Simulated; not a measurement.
# Cd3P2: one candidate structure, part 2 of 3

Where does Cd3P2 go from the start given, structure reported for this formula (Pn-3m, No. 224)?

DFT r2SCAN, scalar-relativistic, plane waves, PAW.

**3. Coarse relaxation**

Contents of input.yaml:

```yaml
crystal:
  lattice:
    - [6.06, 0.0, 0.0]
    - [0.0, 6.06, 0.0]
    - [0.0, 0.0, 6.06]
  atoms:
    - { symbol: Cd, position: [0.0, 0.5, 0.5] }
    - { symbol: Cd, position: [0.0, 0.5, 0.0] }
    - { symbol: Cd, position: [0.5, 0.0, 0.5] }
    - { symbol: Cd, position: [0.0, 0.0, 0.5] }
    - { symbol: Cd, position: [0.5, 0.0, 0.0] }
    - { symbol: Cd, position: [0.5, 0.5, 0.0] }
    - { symbol: P, position: [0.25, 0.25, 0.25] }
    - { symbol: P, position: [0.25, 0.75, 0.75] }
    - { symbol: P, position: [0.75, 0.75, 0.25] }
    - { symbol: P, position: [0.75, 0.25, 0.75] }
basis:
  ecutwfc: 500
kpoints:
  mp_grid: { grid: [4, 4, 4] }
hamiltonian:
  xc: r2scan
scf:
  occupations: { method: gaussian, width: 0.1 }
  lower_state_search: "off"
output:
  forces: true
  stress: true
  eigenvalues: true
relax:
  adjacent_minimum: "off"
  f_tol: 0.04
  max_steps: 70
  cell: { stress_tol: 0.4 }
```

Run with:

```
$ dft run input.yaml --threads 1 --pin off --max-ram 2560MiB --backend cpu --events-out ev --progress --plain --runs-dir out
```

Standard output:

```text
Warning: RAYON_NUM_THREADS=1 ignored (pool sized by the plan → 1); use --threads N
Engine: dft, aarch64-unknown-linux-gnu
Pseudopotentials: kind: paw
Pseudopotential: Cd, paw, valence charge 20, recommended cutoff 500 eV (meta_gga), Cd.paw
Pseudopotential: P, paw, valence charge 5, recommended cutoff 500 eV (meta_gga), P.paw
Functional definition: r2SCAN
  parameter k0 = 0.174
  parameter k1 = 0.065
  parameter a1 = 4.9479
  exchange = r2scan_x(k0 = k0, k1 = k1, a1 = a1)
  correlation = r2scan_c
Crystal: 10 atoms, lattice volume = 222.545 Å³
Basis set: ecut = 500 eV, 5695 PW (Γ), exchange–correlation on 180×180×180 points (64 copies of the dense FFT grid, shifted against one another)
Bands: 84, of which v1, the nominal top of the filled ones, is band 70 counted from 1 (69 counted from 0)
Symmetry: 48 space group operations
Space group: Pn-3m (ITA 224), of the structure as read, at distance tolerance 6.1e-5 Å
k-points: 10 of 64
Non-local potential: Cd, projectors of the file, l = 0: 3, l = 1: 2, l = 2: 2, l = 3: 1
Non-local potential: P, projectors of the file, l = 0: 2, l = 1: 2, l = 2: 2
PAW form: soft (Blöchl's): semilocal exchange-correlation on the pseudo side does not see the compensation charge
PAW frozen core: Cd, regenerated for the run's functional (the file was generated under x = pbe(κ = 0.804, μ = 0.2195149727645171), c = pbe(β = 0.06672455060314922))
PAW frozen core: P, regenerated for the run's functional (the file was generated under x = pbe(κ = 0.804, μ = 0.2195149727645171), c = pbe(β = 0.06672455060314922))
PAW one-centre angular grid: Cd, 590 points (default); XC on 160 Gauss nodes
PAW one-centre angular grid: P, 302 points (default); XC on 160 Gauss nodes
Initial density: superposition of atomic densities (neutral atoms: chi_scale 0, normalization atom), corrected by the library's trained network
Initial wavefunctions: pseudopotential atomic-orbital guess
Functional: x = r2scan, c = r2scan; τ floored in thin density (d = 2e-4 eV/Å³)
SCF iter   1: F=-52644.997523 eV  HF=-52644.945775 eV  |F-HF|=5.17e-2  |Δ(HF+E_count)|=         —  Δρ=6.40e-3  dr2=6.37e-2  dr2_τ=7.77e-2  ethr=1.77e-3  ⟨swp⟩=7.1  Hψ=3582  notcnv=0  defer=4
preconditioner: auto → Kerker (q_TF=auto, 2.525 Å⁻¹)  [metal: Δε(μ)=0.076 eV  Ē_g=11.923 eV  σ=0.100 eV  W_gap=0.37  n_scr=56 (ndim 8)  ℏωp=23.9 eV  f_vac=0.099  D(μ)=1.11/eV (n_scr^D=0)]
SCF iter   2: F=-52645.004555 eV  HF=-52645.005453 eV  |F-HF|=8.99e-4  |Δ(HF+E_count)|=   5.97e-2  Δρ=4.07e-3  dr2=3.16e-2  dr2_τ=2.50e-3  ethr=4.55e-5  ⟨swp⟩=2.0  Hψ=1518  notcnv=0  defer=62
SCF iter   3: F=-52645.007744 eV  HF=-52645.008487 eV  |F-HF|=7.43e-4  |Δ(HF+E_count)|=   3.03e-3  Δρ=7.85e-4  dr2=4.13e-3  dr2_τ=6.40e-5  ethr=2.26e-5  ⟨swp⟩=2.0  Hψ=1259  notcnv=0  defer=62
SCF iter   4: F=-52645.008482 eV  HF=-52645.008669 eV  |F-HF|=1.87e-4  |Δ(HF+E_count)|=   1.82e-4  Δρ=3.99e-4  dr2=9.82e-4  dr2_τ=8.95e-6  ethr=2.95e-6  ⟨swp⟩=2.0  Hψ=1184  notcnv=0  defer=62
SCF iter   5: F=-52645.008618 eV  HF=-52645.008622 eV  |F-HF|=4.19e-6  |Δ(HF+E_count)|=   4.65e-5  Δρ=1.84e-4  dr2=1.59e-4  dr2_τ=2.05e-6  ethr=7.01e-7  ⟨swp⟩=2.2  Hψ=1218  notcnv=0  defer=62
SCF iter   6: F=-52645.008634 eV  HF=-52645.008629 eV  |F-HF|=4.91e-6  |Δ(HF+E_count)|=   6.18e-6  Δρ=7.09e-5  dr2=1.10e-5  dr2_τ=5.68e-7  ethr=1.13e-7  ⟨swp⟩=2.0  Hψ=1268  notcnv=0  defer=62
SCF iter   7: F=-52645.008567 eV  HF=-52645.008567 eV  |F-HF|=2.19e-7  |Δ(HF+E_count)|=   6.20e-5  Δρ=1.33e-5  dr2=4.76e-7  dr2_τ=1.70e-8  ethr=7.89e-9  ⟨swp⟩=2.0  Hψ=1222  notcnv=0  defer=62
SCF iter   8: F=-52645.008567 eV  HF=-52645.008567 eV  |F-HF|=1.65e-8  |Δ(HF+E_count)|=   2.53e-7  Δρ=4.26e-6  dr2=5.56e-8  dr2_τ=8.21e-10  ethr=7.14e-11  ⟨swp⟩=12.6  Hψ=4164  notcnv=0
SCF 1 converged in 8 iterations: F = -52645.008567 eV  dr2 = 5.56e-8
relax step   1: F+E_penalty+E_count = -52645.00856685 eV  Δ(F+E_penalty+E_count) = +0.000e0 eV  max|allowed force component| = 1.237e-17 eV/Å  Δτ_max = 0.0000 Å  P = +4.845 GPa  Ω = 222.545 Å³  (8 SCF iters, dr2 threshold 1.00e-7 eV, accepted)
Crystal: 10 atoms, lattice volume = 242.929 Å³
Basis set: ecut = 500 eV, 6187 PW (Γ), exchange–correlation on 180×180×180 points (64 copies of the dense FFT grid, shifted against one another)
Initial density: handed on by an earlier stage of this run
Initial wavefunctions: those handed on with the density
iter 1 solved again at ethr=4.04e-5 eV; its pass at ethr=3.10e-3 eV (dr2=5.66e-2 eV) is discarded
SCF iter   1: F=-52645.115303 eV  HF=-52644.046209 eV  |F-HF|=1.07e0  |Δ(HF+E_count)|=         —  Δρ=5.98e-3  dr2=6.58e-2  dr2_τ=1.21e0  ethr=4.04e-5  ⟨swp⟩=2.0  Hψ=4063  notcnv=0
preconditioner: auto → Resta (q_TF=auto, 2.489 Å⁻¹)  ε∞=4.9  [insulator: Δε(μ)=0.108 eV  Ē_g=11.540 eV  σ=0.100 eV  W_gap=0.54  n_scr=80 (ndim 8)  ℏωp=22.9 eV  f_vac=0.117  D(μ)=1.32/eV (n_scr^D=0)  ε∞_Penn≈4.9]
SCF iter   2: F=-52645.183170 eV  HF=-52645.216019 eV  |F-HF|=3.28e-2  |Δ(HF+E_count)|=    1.17e0  Δρ=3.42e-3  dr2=4.96e-2  dr2_τ=1.06e-3  ethr=4.04e-5  ⟨swp⟩=2.3  Hψ=1734  notcnv=0
preconditioner: auto → LDOS  [insulator: Δε(μ)=0.171 eV  Ē_g=11.493 eV  σ=0.100 eV  W_gap=0.77  n_scr=80 (ndim 8)  ℏωp=22.9 eV  f_vac=0.115  D(μ)=1.37/eV (n_scr^D=6)  ε∞_Penn≈5.0  β→1.0]
SCF iter   3: F=-52645.201181 eV  HF=-52645.201745 eV  |F-HF|=5.65e-4  |Δ(HF+E_count)|=   1.43e-2  Δρ=1.17e-3  dr2=2.79e-3  dr2_τ=2.04e-4  ethr=3.55e-5  ⟨swp⟩=2.0  Hψ=1141  notcnv=0
SCF iter   4: F=-52645.201585 eV  HF=-52645.201975 eV  |F-HF|=3.89e-4  |Δ(HF+E_count)|=   2.29e-4  Δρ=4.91e-4  dr2=8.08e-4  dr2_τ=1.45e-5  ethr=1.99e-6  ⟨swp⟩=2.9  Hψ=1579  notcnv=0
SCF iter   5: F=-52645.201808 eV  HF=-52645.201816 eV  |F-HF|=8.63e-6  |Δ(HF+E_count)|=   1.58e-4  Δρ=1.21e-4  dr2=2.81e-5  dr2_τ=3.66e-7  ethr=5.77e-7  ⟨swp⟩=2.0  Hψ=1322  notcnv=0
SCF iter   6: F=-52645.201814 eV  HF=-52645.201817 eV  |F-HF|=3.64e-6  |Δ(HF+E_count)|=   9.84e-7  Δρ=4.48e-5  dr2=6.57e-6  dr2_τ=6.92e-8  ethr=2.01e-8  ⟨swp⟩=2.7  Hψ=1520  notcnv=0
SCF iter   7: F=-52645.201816 eV  HF=-52645.201816 eV  |F-HF|=4.79e-7  |Δ(HF+E_count)|=   1.24e-6  Δρ=1.59e-5  dr2=8.20e-7  dr2_τ=8.95e-9  ethr=7.14e-10  ⟨swp⟩=6.2  Hψ=3537  notcnv=0
SCF 2 converged in 7 iterations: F = -52645.201816 eV  dr2 = 8.20e-7
relax step   2: F+E_penalty+E_count = -52645.20181561 eV  Δ(F+E_penalty+E_count) = -1.932e-1 eV  max|allowed force component| = 1.902e-17 eV/Å  Δτ_max = 0.0000 Å  P = -1.207 GPa  Ω = 242.929 Å³  energy of the carried Pulay correction = -7.485e-3 eV  (7 SCF iters, dr2 threshold 1.00e-6 eV, accepted)
Crystal: 10 atoms, lattice volume = 238.571 Å³
Basis set: ecut = 500 eV, 6031 PW (Γ), exchange–correlation on 180×180×180 points (64 copies of the dense FFT grid, shifted against one another)
iter 1 solved again at ethr=1.71e-6 eV; its pass at ethr=3.10e-3 eV (dr2=2.39e-3 eV) is discarded
SCF iter   1: F=-52645.217729 eV  HF=-52645.157725 eV  |F-HF|=6.00e-2  |Δ(HF+E_count)|=         —  Δρ=1.15e-3  dr2=2.16e-3  dr2_τ=4.85e-2  ethr=1.71e-6  ⟨swp⟩=3.0  Hψ=3804  notcnv=0
preconditioner: auto → Resta (q_TF=auto, 2.496 Å⁻¹)  ε∞=5.0  [insulator: Δε(μ)=0.205 eV  Ē_g=11.558 eV  σ=0.100 eV  W_gap=0.85  n_scr=80 (ndim 8)  ℏωp=23.1 eV  f_vac=0.106  D(μ)=1.25/eV (n_scr^D=0)  ε∞_Penn≈5.0]
SCF iter   2: F=-52645.221261 eV  HF=-52645.222555 eV  |F-HF|=1.29e-3  |Δ(HF+E_count)|=   6.48e-2  Δρ=6.82e-4  dr2=2.06e-3  dr2_τ=5.16e-5  ethr=1.54e-6  ⟨swp⟩=2.9  Hψ=1676  notcnv=0
SCF iter   3: F=-52645.221729 eV  HF=-52645.222199 eV  |F-HF|=4.70e-4  |Δ(HF+E_count)|=   3.57e-4  Δρ=4.30e-4  dr2=8.78e-4  dr2_τ=3.65e-6  ethr=1.47e-6  ⟨swp⟩=1.1  Hψ=882  notcnv=0
SCF iter   4: F=-52645.221957 eV  HF=-52645.221966 eV  |F-HF|=8.99e-6  |Δ(HF+E_count)|=   2.33e-4  Δρ=1.01e-4  dr2=4.36e-5  dr2_τ=5.87e-7  ethr=6.27e-7  ⟨swp⟩=2.0  Hψ=1305  notcnv=0
SCF iter   5: F=-52645.221963 eV  HF=-52645.221970 eV  |F-HF|=6.74e-6  |Δ(HF+E_count)|=   3.88e-6  Δρ=7.36e-5  dr2=1.47e-5  dr2_τ=1.66e-7  ethr=3.12e-8  ⟨swp⟩=2.5  Hψ=1312  notcnv=0
SCF iter   6: F=-52645.221967 eV  HF=-52645.221968 eV  |F-HF|=3.19e-7  |Δ(HF+E_count)|=   2.20e-6  Δρ=2.21e-5  dr2=1.10e-6  dr2_τ=1.90e-8  ethr=1.05e-8  ⟨swp⟩=2.0  Hψ=986  notcnv=0
SCF iter   7: F=-52645.221968 eV  HF=-52645.221968 eV  |F-HF|=4.73e-8  |Δ(HF+E_count)|=   4.12e-8  Δρ=6.01e-6  dr2=1.26e-7  dr2_τ=2.84e-9  ethr=7.14e-10  ⟨swp⟩=6.9  Hψ=3182  notcnv=0
SCF 3 converged in 7 iterations: F = -52645.221968 eV  dr2 = 1.26e-7
relax step   3: F+E_penalty+E_count = -52645.22196752 eV  Δ(F+E_penalty+E_count) = -2.015e-2 eV  max|allowed force component| = 4.094e-17 eV/Å  Δτ_max = 0.0000 Å  P = -0.144 GPa  Ω = 238.571 Å³  energy of the carried Pulay correction = -5.940e-3 eV  (7 SCF iters, dr2 threshold 1.00e-6 eV, accepted)
Basis set: ecut = 500 eV, 6031 PW (Γ), exchange–correlation on 192×192×192 points (64 copies of the dense FFT grid, shifted against one another)
Initial wavefunctions: pseudopotential atomic-orbital guess (no wavefunctions were taken with the density)
iter 1 solved again at ethr=6.98e-8 eV; its pass at ethr=3.10e-3 eV (dr2=9.77e-5 eV) is discarded
SCF iter   1: F=-52645.229120 eV  HF=-52645.229099 eV  |F-HF|=2.11e-5  |Δ(HF+E_count)|=         —  Δρ=1.53e-4  dr2=7.59e-6  dr2_τ=7.94e-5  ethr=6.98e-8  ⟨swp⟩=4.2  Hψ=5692  notcnv=0
preconditioner: auto → Resta (q_TF=auto, 2.496 Å⁻¹)  ε∞=5.0  [insulator: Δε(μ)=0.192 eV  Ē_g=11.569 eV  σ=0.100 eV  W_gap=0.82  n_scr=80 (ndim 8)  ℏωp=23.1 eV  f_vac=0.107  D(μ)=1.24/eV (n_scr^D=0)  ε∞_Penn≈5.0]
SCF iter   2: F=-52645.229037 eV  HF=-52645.229032 eV  |F-HF|=4.05e-6  |Δ(HF+E_count)|=   6.63e-5  Δρ=7.78e-5  dr2=1.97e-6  dr2_τ=1.99e-6  ethr=5.42e-9  ⟨swp⟩=2.2  Hψ=1420  notcnv=0
SCF iter   3: F=-52645.229037 eV  HF=-52645.229037 eV  |F-HF|=6.77e-8  |Δ(HF+E_count)|=   4.26e-6  Δρ=9.49e-6  dr2=4.17e-8  dr2_τ=4.23e-8  ethr=1.41e-9  ⟨swp⟩=2.4  Hψ=1488  notcnv=0
SCF iter   4: F=-52645.229037 eV  HF=-52645.229037 eV  |F-HF|=4.10e-9  |Δ(HF+E_count)|=   7.58e-8  Δρ=1.62e-6  dr2=2.08e-9  dr2_τ=7.98e-10  ethr=4.57e-12  ⟨swp⟩=8.6  Hψ=3473  notcnv=0
SCF 4 converged in 4 iterations: F = -52645.229037 eV  dr2 = 2.08e-9
relax step   4: F+E_penalty+E_count = -52645.22903679 eV  Δ(F+E_penalty+E_count) = -7.069e-3 eV  max|allowed force component| = 3.978e-17 eV/Å  Δτ_max = 0.0000 Å  P = -0.119 GPa  Ω = 238.571 Å³  stress off target by 1.19e-1 GPa  SCF on the basis re-selected at this cell (its energy is not comparable with the rows above)  (4 SCF iters)
basis re-selected at this cell: Δ(F+E_penalty+E_count) = -7.069e-3 eV, ΔP = +0.024 GPa vs the last step (what re-selecting the basis moved, of the pressure what is left beyond the Pulay correction that the steps carried, after the strain that the cell walked since its last selection, with what the two solves' SCF thresholds leave and, on support functions, any second-order correction that the steps lacked; it is no measure of the basis error at this ecutwfc). The dense FFT grid was sized anew with the basis: this SCF ran on 48×48×48 points, the steps before it on 45×45×45, so part of this shift can come from that change (see relax.cell in the input reference). This SCF's stress stands 1.19e-1 GPa from its target on what of the cell is left free (relax.cell.stress_tol is 4.00e-1 GPa) and its largest allowed force component is 3.98e-17 eV/Å (relax.f_tol is 4.00e-2 eV/Å): within both
SCF converged after 4 iterations
Free energy (F): -52645.229037 eV
Harris-Foulkes:  -52645.229037 eV  (|F-HF|=4.10e-9)
Internal energy: -52645.222854 eV  (E = F + TS)
E sigma→0 (E₀):  -52645.225946 eV
Entropy (-TS):   -0.006182 eV (-0.618 meV/atom)
Fermi energy:    9.197186 eV
--- Per-component energies (eV) ---
  E_band       = -3051.809615
  E_kinetic    = 3307.769717
  E_local      = -23392.492493  (includes V_loc(G=0)·N_el)
  E_nonlocal   = 337.931608
  E_hartree    = 10853.718380
  E_xc         = -1242.630013
  E_vxc        = -1734.293960  (∫ρ·V_xc dr)
  E_paw        = -26936.743459  (= ΣΔE_a)
  E_vpaw       = -3393.756478  (= ΣTr[D̂ρ^β])
  E_aug_tail   = 0.000036  (compensation charges beyond the density's cutoff)
  E_vtau       = 115.592262  (kinetic-family band-sum trace: ∫τ·v_τ [+ j·A + Jᵃ·Aᵃ] dr)
  E_ewald      = -15569.024638
  E_core_change = -3.751993  (= ΣΔE_core)
  E_smearing   = -0.006182  (= −TS)
  E_closure    = 0.000000  (closes the sum)
  Σ components = -52645.229037   (vs F -52645.229037, Δ=0.00e0)
--- Forces (eV/Å), atoms counted from 1 ---
  atom   1  Cd     0.00000000    -0.00000000     0.00000000
  atom   2  Cd    -0.00000000     0.00000000    -0.00000000
  atom   3  Cd     0.00000000    -0.00000000     0.00000000
  atom   4  Cd    -0.00000000     0.00000000    -0.00000000
  atom   5  Cd    -0.00000000     0.00000000    -0.00000000
  atom   6  Cd     0.00000000    -0.00000000     0.00000000
  atom   7  P     -0.00000000     0.00000000    -0.00000000
  atom   8  P      0.00000000     0.00000000     0.00000000
  atom   9  P      0.00000000    -0.00000000     0.00000000
  atom  10  P      0.00000000    -0.00000000    -0.00000000
  max |Σ_I F_I| component: 1.27e-17 eV/Å
--- Stress (GPa, compression-positive) ---
       -0.119496       0.000000      -0.000000
        0.000000      -0.119496       0.000000
       -0.000000       0.000000      -0.119496
  P = ⅓ Tr σ = -0.1195 GPa (-1.195 kbar)
--- Band table (eV; the first three rows and the last of 10) ---
  k-point 0: bands = ["-96.5126", "-96.5121", "-96.5121", "-96.5110", "-96.5110", "-96.5103", "-56.6998", "-56.6998", "-56.6998", "-56.6998", "-56.6998", "-56.6998", "-56.6778", "-56.6778", "-56.6778", "-56.6778", "-56.6778", "-56.6778", "-56.6119", "-56.6119", "-56.6119", "-56.6119", "-56.6119", "-56.6119", "-2.5309", "-2.0266", "-2.0266", "-2.0266", "-0.5906", "-0.5619", "-0.5619", "-0.5169", "-0.5169", "-0.5169", "-0.4485", "-0.4485", "-0.0476", "0.0013", "0.0013", "0.0013", "0.1462", "0.1462", "0.1462", "0.1609", "0.2826", "0.2826", "0.2826", "0.3069", "0.3069", "0.3069", "0.4299", "0.4299", "0.5199", "0.5199", "0.7150", "1.0608", "1.0608", "1.0608", "3.6531", "3.6531", "6.0439", "6.0439", "6.0439", "6.3996", "7.2976", "7.2976", "7.2976", "8.9173", "9.3001", "9.3001", "9.3001", "9.3474", "9.3474", "10.6718", "10.6718", "10.6718", "13.3354", "13.3354", "13.3354", "14.2677", "15.7565", "16.0778", "16.0778", "17.6875"]
  k-point 1: bands = ["-96.5125", "-96.5121", "-96.5119", "-96.5111", "-96.5109", "-96.5105", "-56.6998", "-56.6998", "-56.6997", "-56.6997", "-56.6966", "-56.6965", "-56.6810", "-56.6810", "-56.6778", "-56.6778", "-56.6778", "-56.6778", "-56.6120", "-56.6120", "-56.6119", "-56.6119", "-56.6119", "-56.6119", "-2.4319", "-2.0722", "-2.0150", "-2.0150", "-0.5680", "-0.5606", "-0.5379", "-0.4590", "-0.4497", "-0.4497", "-0.3997", "-0.3195", "-0.0951", "-0.0951", "-0.0068", "0.0154", "0.1175", "0.1175", "0.1302", "0.1674", "0.2566", "0.2566", "0.2672", "0.2695", "0.2695", "0.3072", "0.3651", "0.4080", "0.4389", "0.5255", "0.6288", "0.6580", "1.1996", "1.1996", "3.8250", "4.2377", "5.3162", "5.9914", "5.9914", "6.5587", "6.5731", "7.2834", "7.2834", "7.9579", "8.8313", "8.8313", "9.9723", "10.5260", "10.5669", "10.9650", "11.5618", "11.5618", "12.5008", "13.8407", "13.8407", "14.7029", "15.0325", "15.3384", "15.8499", "15.8499"]
  k-point 2: bands = ["-96.5123", "-96.5123", "-96.5115", "-96.5115", "-96.5107", "-96.5107", "-56.6998", "-56.6998", "-56.6997", "-56.6997", "-56.6888", "-56.6888", "-56.6888", "-56.6888", "-56.6778", "-56.6778", "-56.6778", "-56.6778", "-56.6120", "-56.6120", "-56.6119", "-56.6119", "-56.6119", "-56.6119", "-2.2241", "-2.2241", "-2.0031", "-2.0031", "-0.5595", "-0.5595", "-0.4941", "-0.4941", "-0.3203", "-0.3203", "-0.2399", "-0.2399", "-0.0351", "-0.0351", "-0.0112", "-0.0112", "0.0676", "0.0676", "0.1146", "0.1146", "0.1336", "0.1336", "0.2396", "0.2396", "0.2471", "0.2471", "0.3202", "0.3202", "0.3743", "0.3743", "0.5481", "0.5481", "1.3246", "1.3246", "4.3751", "4.3751", "5.3645", "5.3645", "5.8763", "5.8763", "7.1009", "7.1009", "7.5316", "7.5316", "8.2656", "8.2656", "10.9075", "10.9075", "11.6950", "11.6950", "12.8384", "12.8384", "13.3272", "13.3272", "13.6333", "13.6333", "14.6214", "14.6214", "14.6347", "14.6347"]
  k-point 9: bands = ["-96.5115", "-96.5115", "-96.5115", "-96.5115", "-96.5115", "-96.5115", "-56.6889", "-56.6889", "-56.6889", "-56.6888", "-56.6888", "-56.6888", "-56.6888", "-56.6888", "-56.6888", "-56.6887", "-56.6887", "-56.6887", "-56.6122", "-56.6119", "-56.6119", "-56.6119", "-56.6118", "-56.6118", "-2.0835", "-2.0574", "-2.0574", "-2.0574", "-0.2816", "-0.2816", "-0.2816", "-0.2456", "-0.2456", "-0.0677", "-0.0677", "-0.0677", "-0.0067", "-0.0063", "-0.0063", "-0.0063", "-0.0016", "-0.0016", "0.0532", "0.0532", "0.0532", "0.1025", "0.1025", "0.1025", "0.1417", "0.1417", "0.1417", "0.1498", "0.1498", "0.1498", "0.8404", "0.8404", "0.8404", "1.3879", "3.1077", "3.1077", "3.1077", "5.7429", "7.9631", "7.9631", "8.0083", "8.0083", "8.0083", "8.9335", "8.9335", "8.9335", "9.1080", "9.1080", "9.1080", "12.8677", "12.8677", "12.8677", "13.2662", "13.2662", "13.6964", "15.0722", "15.0722", "15.0722", "15.4594", "15.4594"]
--- Relaxed structure (3 steps of the walk, 3 accepted, 1 SCFs on fresh bases) ---
  F+E_penalty+E_count = -52645.22903679 eV   max|allowed force component| = 3.978e-17 eV/Å   (the final SCF, on the basis selected at the relaxed cell)
  cell:  # Å, volume = 238.5712 Å³
    - [6.202107773219567, 3.2098832406453932e-34, -5.135813185032629e-34]
    - [6.419766481290786e-35, 6.202107773219567, 3.8518598887744713e-34]
    - [-3.8518598887744713e-34, 1.2839532962581574e-34, 6.202107773219567]
  atoms:
    - { symbol: Cd, position: [-1.4226145581542302e-33, 0.5, 0.5] }
    - { symbol: Cd, position: [-1.1259916844312238e-33, 0.5, 8.55927482632802e-34] }
    - { symbol: Cd, position: [0.5, 1.1097701210244963e-34, 0.5] }
    - { symbol: Cd, position: [-1.142958115545403e-34, 1.0485171665483814e-33, 0.5] }
    - { symbol: Cd, position: [0.5, 5.800864179476992e-35, -9.264581782206216e-34] }
    - { symbol: Cd, position: [0.5, 0.5, 1.3730394740693852e-35] }
    - { symbol: P, position: [0.25, 0.25, 0.25] }
    - { symbol: P, position: [0.25, 0.7500000000000001, 0.7500000000000001] }
    - { symbol: P, position: [0.7500000000000001, 0.7500000000000001, 0.25] }
    - { symbol: P, position: [0.7500000000000001, 0.25, 0.7500000000000001] }
```

It took 1.7 min on 1 thread of Arm Neoverse V2, shared host; peak memory 1 GiB.

The steps of the relaxation:

```
step  energy from step 1 (eV/cell)  largest force component (eV/Å)  pressure (GPa)  volume (Å³)
   1                        0.0000                          0.0000            4.85       222.55
   2                       -0.1932                          0.0000           -1.21       242.93
   3                       -0.2134                          0.0000           -0.14       238.57
   4                       -0.2205                          0.0000           -0.12       238.57
```

Step 1 is the start. Step 4 repeats the geometry before it on a plane-wave basis chosen anew for that cell, so its energy need not be comparable with the rows above.

|  | before | after | change |
| --- | --- | --- | --- |
| a (Å) | 6.060 | 6.202 | +2.3 % |
| b (Å) | 6.060 | 6.202 | +2.3 % |
| c (Å) | 6.060 | 6.202 | +2.3 % |
| volume (Å³/atom) | 22.25 | 23.86 | +7.2 % |
| shortest distance (Å) | 2.624 | 2.686 | +2.3 % |
| space group (0.01 Å) | Pn-3m | Pn-3m | same |

Forces and stress were held to the start's 48 operations: a distortion of lower symmetry was not tested.

(Part 2 of 3 ends here.)
